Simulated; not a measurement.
**LiSe+ (triplet): correlated methods under varied settings at distance Se1–Li2 = 3.591 Å**

Aim: run LiSe+ (triplet) at one geometry under a spread of methods and options, and see what each costs and gives.

Program: an electronic-structure code, Gaussian basis. Level of theory: the settings change from run to run. These are calculated values, not measurements.

73 further runs of the same task are left out: 55 for a known fault of the program, 12 that didn't finish, 6 set aside as unsound or not needed.

### 1 The system

The geometry derives from a PBE0/def2-TZVP stationary point (not a proven minimum). One bond is set to the value named and the two fragments are kept rigid. No spin-orbit coupling is included. The filled d shell of Se may be among the frozen orbitals whatever the setting's name suggests; the logs give the count.

2 atoms, charge 1, spin multiplicity 3.

Atoms are counted from 1 here; the program's logs count them from 0.

No contacts short enough for the rule that draws bonds.

### 2 CASSCF(6,4)/cc-pVDZ

The input, in.yaml:

```yaml
crystal:
  periodic: [false, false, false]
  atoms:
    - {symbol: Se, position_ang: [0.000000, 0.000000, 0.000000]}
    - {symbol: Li, position_ang: [0.000000, 0.000000, 3.591000]}
basis:
  gaussian: {orbitals: cc-pVDZ}
total_charge: 1
magnetization: {spin_polarized: false, initial_magnetization: 2}
correlation: {active_space: {window: {electrons: 6, orbitals: 4}}}
```

Command:

```console
$ dft run in.yaml --threads 1 --pin off --events-out ev --progress --plain --max-ram 2393MiB
```

Standard output:

```text
Functional definition: HF
  name "HF"
  cite "Fock, Z. Phys. 61, 126 (1930) doi:10.1007/BF01340294"
  parent pbe
  exchange = exact_x
  correlation = 0
459 factors; integrals over basis functions are off by at most 4.3e-4 eV
mean field evaluation 1: about -65498.7157 eV, gradient 1.0e1 eV
mean field evaluation 2: about -65498.7176 eV, gradient 1.0e1 eV
mean field evaluation 4: about -65499.1016 eV, gradient 5.5e-1 eV
mean field evaluation 8: about -65499.1047 eV, gradient 5.6e-4 eV
mean field evaluation 16: about -65498.6672 eV, gradient 2.3e-6 eV
mean field evaluation 32: about -65499.1009 eV, gradient 1.8e-1 eV
mean field -65499.10469671 eV, -2407.0477007162 hartree, gradient 2.5e-6 eV, S^2 2.000000; 8 other end points of the search recorded, 0 dependent functions left out
reference -65499.10469671 eV, -2407.0477007162 hartree; 19, 17 occupied and 22, 24 virtual orbitals, 459 factors
state -65499.10469671 eV, -2407.0477007162 hartree
Total energy: -65499.10469671 eV, -2407.0477007162 hartree
```

Run time: 1.4 s. Hardware: 1 thread of Arm Neoverse V1, shared host.

From the report: 16 determinants; active occupations 2.00, 2.00, 1.00, 1.00. With so small a space the active step adds no correlation: the energy is the mean field's.

### 3 MP2 on UHF/pcseg-2

The input, in.yaml:

```yaml
crystal:
  periodic: [false, false, false]
  atoms:
    - {symbol: Se, position_ang: [0.000000, 0.000000, 0.000000]}
    - {symbol: Li, position_ang: [0.000000, 0.000000, 3.591000]}
basis:
  gaussian: {orbitals: pcseg-2, fitting: {mean_field: def2-universal-jkfit}}
total_charge: 1
magnetization: {spin_polarized: true, initial_magnetization: 2}
correlation: {method: mp2, electrons: outside_noble_gas}
accuracy: high
output: {forces: true}
```

Same command.

Standard output, cut to the lines that bear on the results:

```text
Functional definition: HF
  name "HF"
  cite "Fock, Z. Phys. 61, 126 (1930) doi:10.1007/BF01340294"
  parent pbe
[...]
317 factors; integrals over basis functions are off by at most 3.4e-1 eV
[...]
mean field -65500.41946430 eV, -2407.0960175342 hartree, gradient 8.2e-9 eV, S^2 2.013155; 7 other end points of the search recorded, 0 dependent functions left out
15 core orbitals not correlated: weight in the atoms' cores, before any rotation towards them, 1.000 or more for the frozen orbitals, at most 0.000 for the correlated occupied ones
reference -65500.41946430 eV, -2407.0960175342 hartree; 4, 2 occupied and 39, 41 virtual orbitals, 317 factors
second order -2.69391112 eV of doubles, -0.00000000 eV of singles
[...]
Total energy: -65503.11337543 eV, -2407.1950169420 hartree
Atom 0 at     0.000000     0.000000     0.000000 Å, force     0.000000    -0.000000     0.418015 eV/Å
Atom 1 at     0.000000     0.000000     3.591000 Å, force    -0.000000     0.000000    -0.418015 eV/Å
Dipole moment:    -0.000000    -0.000000     2.933603 e Å
```

Wall time 1.6 s (1 thread of Arm Neoverse V1, shared host).

From the report: ⟨S²⟩ of the determinant 2.013 (pure triplet: 2.00).

### 4 CCSD(T)/x2c-TZVPPall

The input, in.yaml:

```yaml
crystal:
  periodic: [false, false, false]
  atoms:
    - {symbol: Se, position_ang: [0.000000, 0.000000, 0.000000]}
    - {symbol: Li, position_ang: [0.000000, 0.000000, 3.591000]}
basis:
  gaussian: {orbitals: x2c-TZVPPall, fitting: {mean_field: def2-universal-jkfit}}
total_charge: 1
magnetization: {spin_polarized: true, initial_magnetization: 2}
hamiltonian: {xc: {name: PBE}}
correlation: {method: ccsd_t, electrons: outside_noble_gas}
```

The command is unchanged.

Standard output, cut to the lines that bear on the results:

```text
Functional definition: PBE
  name "PBE"
  cite "Perdew, Burke & Ernzerhof, Phys. Rev. Lett. 77, 3865 (1996) doi:10.1103/PhysRevLett.77.3865"
  parent pbe
[...]
317 factors; integrals over basis functions are off by at most 2.9e0 eV
[...]
mean field -66307.83484420 eV, -2436.7679854597 hartree, gradient 8.5e-6 eV, S^2 2.005364; 7 other end points of the search recorded, 0 dependent functions left out
15 core orbitals not correlated: weight in the atoms' cores, before any rotation towards them, 1.000 or more for the frozen orbitals, at most 0.000 for the correlated occupied ones
reference -66268.42489957 eV, -2435.3196967074 hartree; 4, 2 occupied and 48, 50 virtual orbitals, 317 factors
second order -2.79188347 eV of doubles, -0.11638868 eV of singles
cycle   1  -3.26186776 eV  change   -3.5e-1 eV  update   4.1e-2
[...]
cycle  11  -3.36891031 eV  change   -9.0e-7 eV  update   2.8e-6
perturbative correction -0.10380609 eV, -0.0038148036 hartree
Total energy: -66271.89761597 eV, -2435.4473166814 hartree
Relativity: scalar
```

Wall time 5.5 s (1 thread of Arm Neoverse V1, shared host).

From the report: ⟨S²⟩ of the determinant 2.005 (pure triplet: 2.00); correlation -3.4727 eV; T1 0.022; largest double amplitude 0.04. The orbitals are Kohn-Sham ones, so correlation energy and T1 don't compare with those on Hartree-Fock orbitals.

### 5 BCCD(T) on ROHF/pcseg-2

The input, in.yaml:

```yaml
crystal:
  periodic: [false, false, false]
  atoms:
    - {symbol: Se, position_ang: [0.000000, 0.000000, 0.000000]}
    - {symbol: Li, position_ang: [0.000000, 0.000000, 3.591000]}
basis:
  gaussian: {orbitals: pcseg-2}
total_charge: 1
magnetization: {spin_polarized: false, initial_magnetization: 2}
hamiltonian: {pseudopotentials: {relativity: none}}
correlation: {method: bccd_t, electrons: outside_noble_gas}
```

Launched as before.

Standard output, cut to the lines that bear on the results:

```text
Functional definition: HF
  name "HF"
  cite "Fock, Z. Phys. 61, 126 (1930) doi:10.1007/BF01340294"
  parent pbe
[...]
452 factors; integrals over basis functions are off by at most 7.8e-4 eV
[...]
mean field -65500.27398150 eV, -2407.0906711396 hartree, gradient 2.2e-6 eV, S^2 2.000000; 9 other end points of the search recorded, 0 dependent functions left out
[...]
determinant -65500.27398150 eV, -2407.0906711396 hartree, with singles and doubles -65503.62081506 eV, -2407.2136650048 hartree
determinant -65499.86726694 eV, -2407.0757246556 hartree, with singles and doubles -65503.22161271 eV, -2407.1989945886 hartree
determinant -65500.27398150 eV, -2407.0906711396 hartree, with singles and doubles -65503.61512454 eV, -2407.2134558818 hartree
determinant -65499.86726694 eV, -2407.0757246556 hartree, with singles and doubles -65503.21675467 eV, -2407.1988160590 hartree
15 core orbitals not correlated: weight in the atoms' cores, before any rotation towards them, 1.000 or more for the frozen orbitals, at most 0.000 for the correlated occupied ones
reference -65500.27398150 eV, -2407.0906711396 hartree; 4, 2 occupied and 39, 41 virtual orbitals, 452 factors
second order -2.76957403 eV of doubles, -0.08700653 eV of singles
cycle   1  -3.34393531 eV  change   -2.8e-3 eV  update   1.1e-3
[...]
cycle   7  -3.34328618 eV  change    1.5e-7 eV  update   5.7e-6
perturbative correction -0.10150423 eV, -0.0037302116 hartree
Total energy: -65503.71877190 eV, -2407.2172648521 hartree
```

It took 5.5 s on 1 thread of Arm Neoverse V1, shared host.

From the report: correlation -3.4448 eV; largest double amplitude 0.04.

### 6 MRCISD+Q(6,4)/def2-SVP

The input, in.yaml:

```yaml
crystal:
  periodic: [false, false, false]
  atoms:
    - {symbol: Se, position_ang: [0.000000, 0.000000, 0.000000]}
    - {symbol: Li, position_ang: [0.000000, 0.000000, 3.591000]}
basis:
  gaussian: {orbitals: def2-SVP}
total_charge: 1
magnetization: {spin_polarized: false, initial_magnetization: 2}
correlation: {method: fic_mrcisd_q, electrons: outside_noble_gas, active_space: {window: {electrons: 6, orbitals: 4}}}
```

Same command.

Standard output, cut to the lines that bear on the results:

```text
Functional definition: HF
  name "HF"
  cite "Fock, Z. Phys. 61, 126 (1930) doi:10.1007/BF01340294"
  parent pbe
[...]
436 factors; integrals over basis functions are off by at most 1.7e-4 eV
[...]
mean field -65491.73605282 eV, -2406.7769080479 hartree, gradient 4.2e-6 eV, S^2 2.000000; 9 other end points of the search recorded, 0 dependent functions left out
reference -65491.73605282 eV, -2406.7769080479 hartree; 19, 17 occupied and 22, 24 virtual orbitals, 436 factors
state -65491.73605282 eV, -2406.7769080479 hartree
contracted CI cycle   1: correlation 0.00000000 eV, 0.0000000000 hartree, residual 1.16e1 eV
contracted CI cycle   2: correlation -2.44605504 eV, -0.0898908649 hartree, residual 1.81e0 eV
contracted CI cycle   3: correlation -2.51723535 eV, -0.0925066927 hartree, residual 2.74e-1 eV
contracted CI cycle   4: correlation -2.51940281 eV, -0.0925863455 hartree, residual 7.61e-2 eV
contracted CI cycle   5: correlation -2.51954884 eV, -0.0925917120 hartree, residual 1.96e-2 eV
contracted CI cycle   6: correlation -2.51956069 eV, -0.0925921475 hartree, residual 5.49e-3 eV
contracted CI cycle   7: correlation -2.51956126 eV, -0.0925921687 hartree, residual 9.50e-4 eV
contracted CI cycle   8: correlation -2.51956128 eV, -0.0925921694 hartree, residual 1.95e-4 eV
state -65491.73605282 eV, -2406.7769080479 hartree; corrected -65494.39243485 eV, -2406.8745282872 hartree
Total energy: -65494.39243485 eV, -2406.8745282872 hartree
```

Wall time 1.4 s (1 thread of Arm Neoverse V1, shared host).

From the report: 2 determinants; active occupations 2.00, 2.00, 1.00, 1.00.

### 7 NEVPT2(4,3)/cc-pVDZ

The input, in.yaml:

```yaml
crystal:
  periodic: [false, false, false]
  atoms:
    - {symbol: Se, position_ang: [0.000000, 0.000000, 0.000000]}
    - {symbol: Li, position_ang: [0.000000, 0.000000, 3.591000]}
basis:
  gaussian: {orbitals: cc-pVDZ}
total_charge: 1
magnetization: {spin_polarized: false, initial_magnetization: 2}
hamiltonian: {pseudopotentials: {relativity: scalar}}
correlation: {method: sc_nevpt2, electrons: outside_noble_gas, active_space: {window: {electrons: 4, orbitals: 3}, states: [{multiplicity: 3, weights: [0.5, 0.5, 1]}], root: 1}}
scf: {lower_state_search: full}
```

Same command.

Standard output, cut to the lines that bear on the results:

```text
Functional definition: HF
  name "HF"
  cite "Fock, Z. Phys. 61, 126 (1930) doi:10.1007/BF01340294"
  parent pbe
[...]
754 factors; integrals over basis functions are off by at most 1.5e-7 eV
[...]
mean field -66095.42029713 eV, -2428.9618948347 hartree, gradient 1.4e-6 eV, S^2 2.000000; 13 other end points of the search recorded, 0 dependent functions left out
reference -66095.42029713 eV, -2428.9618948347 hartree; 19, 17 occupied and 22, 24 virtual orbitals, 754 factors
state -66095.39263175 eV, -2428.9608781506 hartree
state -66094.96961093 eV, -2428.9453324221 hartree
state -66094.96961093 eV, -2428.9453324221 hartree
state -66095.39263175 eV, -2428.9608781506 hartree; corrected -66097.43665506 eV, -2429.0359946219 hartree
state -66094.96961093 eV, -2428.9453324221 hartree; corrected -66096.99998942 eV, -2429.0199474554 hartree
state -66094.96961093 eV, -2428.9453324221 hartree; corrected -66096.99998942 eV, -2429.0199474554 hartree
an earlier search ended where averaged states of different weights were degenerate, so these states were given the mean of their weights and the orbitals were optimised with it
Total energy: -66096.99998942 eV, -2429.0199474554 hartree
Relativity: scalar
```

Run time: 2.6 s. Hardware: 1 thread of Arm Neoverse V1, shared host.

From the report: 2 determinants; active occupations (of the averaged states) 1.38, 1.37, 1.25.

### 8 MP2 on UHF/cc-pVDZ

The input, in.yaml:

```yaml
crystal:
  periodic: [false, false, false]
  atoms:
    - {symbol: Se, position_ang: [0.000000, 0.000000, 0.000000]}
    - {symbol: Li, position_ang: [0.000000, 0.000000, 3.591000]}
basis:
  gaussian: {orbitals: cc-pVDZ}
total_charge: 1
magnetization: {spin_polarized: true, initial_magnetization: 2}
correlation: {method: mp2, electrons: outside_noble_gas}
accuracy: high
output: {forces: true}
```

The command is unchanged.

Standard output, cut to the lines that bear on the results:

```text
Functional definition: HF
  name "HF"
  cite "Fock, Z. Phys. 61, 126 (1930) doi:10.1007/BF01340294"
  parent pbe
[...]
732 factors; integrals over basis functions are off by at most 4.7e-9 eV
[...]
mean field -65499.21948225 eV, -2407.0519190072 hartree, gradient 6.2e-8 eV, S^2 2.011411; 9 other end points of the search recorded, 0 dependent functions left out
15 core orbitals not correlated: weight in the atoms' cores, before any rotation towards them, 1.000 or more for the frozen orbitals, at most 0.000 for the correlated occupied ones
reference -65499.21948225 eV, -2407.0519190072 hartree; 4, 2 occupied and 22, 24 virtual orbitals, 732 factors
second order -1.97466258 eV of doubles, -0.00000000 eV of singles
[...]
Total energy: -65501.19414483 eV, -2407.1244865185 hartree
Atom 0 at     0.000000     0.000000     0.000000 Å, force    -0.000000    -0.000000     0.440251 eV/Å
Atom 1 at     0.000000     0.000000     3.591000 Å, force     0.000000     0.000000    -0.440251 eV/Å
Dipole moment:     0.000000    -0.000000     2.901649 e Å
```

It took 2.3 s on 1 thread of Arm Neoverse V1, shared host.

From the report: ⟨S²⟩ of the determinant 2.011 (pure triplet: 2.00).

### 9 BCCD(T) on UHF/def2-SVP

The input, in.yaml:

```yaml
crystal:
  periodic: [false, false, false]
  atoms:
    - {symbol: Se, position_ang: [0.000000, 0.000000, 0.000000]}
    - {symbol: Li, position_ang: [0.000000, 0.000000, 3.591000]}
basis:
  gaussian: {orbitals: def2-SVP}
total_charge: 1
magnetization: {spin_polarized: true, initial_magnetization: 2}
correlation: {method: bccd_t, electrons: all}
```

Same command.

Standard output, cut to the lines that bear on the results:

```text
Functional definition: HF
  name "HF"
  cite "Fock, Z. Phys. 61, 126 (1930) doi:10.1007/BF01340294"
  parent pbe
[...]
436 factors; integrals over basis functions are off by at most 1.7e-4 eV
[...]
mean field -65491.85173479 eV, -2406.7811592821 hartree, gradient 1.4e-6 eV, S^2 2.010662; 10 other end points of the search recorded, 0 dependent functions left out
determinant -65491.85173479 eV, -2406.7811592821 hartree, with singles and doubles -65498.09201856 eV, -2407.0104854807 hartree
determinant -65491.38762961 eV, -2406.7641037314 hartree, with singles and doubles -65497.62802315 eV, -2406.9934339641 hartree
determinant -65491.85173479 eV, -2406.7811592821 hartree, with singles and doubles -65498.09180594 eV, -2407.0104776671 hartree
determinant -65491.38762961 eV, -2406.7641037314 hartree, with singles and doubles -65497.62780911 eV, -2406.9934260982 hartree
reference -65491.85173479 eV, -2406.7811592821 hartree; 19, 17 occupied and 22, 24 virtual orbitals, 436 factors
second order -6.16661651 eV of doubles, -0.00000000 eV of singles
cycle   1  -6.22993452 eV  change    1.0e-2 eV  update   2.9e-3
[...]
cycle   5  -6.22674269 eV  change   -2.0e-5 eV  update   1.7e-5
perturbative correction -0.14833481 eV, -0.0054512038 hartree
Total energy: -65498.22681230 eV, -2407.0154390592 hartree
```

Wall time 15 s (1 thread of Arm Neoverse V1, shared host).

From the report: ⟨S²⟩ of the determinant 2.011 (pure triplet: 2.00); correlation -6.3751 eV; largest double amplitude 0.05.

### 10 MP2 on ROHF/pcseg-2

The input, in.yaml:

```yaml
crystal:
  periodic: [false, false, false]
  atoms:
    - {symbol: Se, position_ang: [0.000000, 0.000000, 0.000000]}
    - {symbol: Li, position_ang: [0.000000, 0.000000, 3.591000]}
basis:
  gaussian: {orbitals: pcseg-2}
total_charge: 1
magnetization: {spin_polarized: false, initial_magnetization: 2}
hamiltonian: {pseudopotentials: {relativity: none}}
correlation: {method: mp2, electrons: valence}
```

The command is unchanged.

Standard output, cut to the lines that bear on the results:

```text
Functional definition: HF
  name "HF"
  cite "Fock, Z. Phys. 61, 126 (1930) doi:10.1007/BF01340294"
  parent pbe
[...]
452 factors; integrals over basis functions are off by at most 7.8e-4 eV
[...]
mean field -65500.27398150 eV, -2407.0906711396 hartree, gradient 2.2e-6 eV, S^2 2.000000; 9 other end points of the search recorded, 0 dependent functions left out
[...]
9 core orbitals not correlated: weight in the atoms' cores, before any rotation towards them, 1.000 or more for the frozen orbitals, at most 0.000 for the correlated occupied ones
reference -65500.27398150 eV, -2407.0906711396 hartree; 10, 8 occupied and 39, 41 virtual orbitals, 452 factors
second order -4.68668000 eV of doubles, -0.09500028 eV of singles
Total energy: -65505.05566178 eV, -2407.2663946488 hartree
```

Wall time 2.6 s (1 thread of Arm Neoverse V1, shared host).

### 11 All runs side by side

Where basis and cores are those of an earlier FCI/cc-pVDZ run (-65501.6654 eV), and the state is the same kind, the miss against it is given.

| level | correlated | functions | energy (eV) | from FCI (meV) | time |
| --- | --- | --- | --- | --- | --- |
| CASSCF(6,4)/cc-pVDZ |  | 41 | -65499.1047 | 2560.7 | 1.4 s |
| MP2 on UHF/pcseg-2 | outside noble gas | 58 | -65503.1134 |  | 1.6 s |
| CCSD(T)/x2c-TZVPPall (on PBE orbitals) | outside noble gas | 67 | -66271.8976 |  | 5.5 s |
| BCCD(T) on ROHF/pcseg-2 | outside noble gas | 58 | -65503.7188 |  | 5.5 s |
| MRCISD+Q(6,4)/def2-SVP | outside noble gas | 41 | -65494.3924 |  | 1.4 s |
| NEVPT2(4,3)/cc-pVDZ (excited root 1 of an average, relativity set) | outside noble gas | 41 | -66097.0000 |  | 2.6 s |
| MP2 on UHF/cc-pVDZ | outside noble gas | 41 | -65501.1941 | 471.3 | 2.3 s |
| BCCD(T) on UHF/def2-SVP | all | 41 | -65498.2268 |  | 15 s |
| MP2 on ROHF/pcseg-2 | valence | 58 | -65505.0557 |  | 2.6 s |

### 12 Summary of results

| quantity | value |
| --- | --- |
| runs | 9 |
| quickest | CASSCF(6,4)/cc-pVDZ, 1.4 s |
| slowest | BCCD(T) on UHF/def2-SVP, 15 s |

What this shows: Total energies in different bases, with other cores or another treatment of relativity can't be set against each other. BCCD(T) on UHF/def2-SVP took 11 times as long as CASSCF(6,4)/cc-pVDZ; the jobs differ in more than the method. Hartree-Fock, CASSCF and CASCI lack dynamic correlation by design.
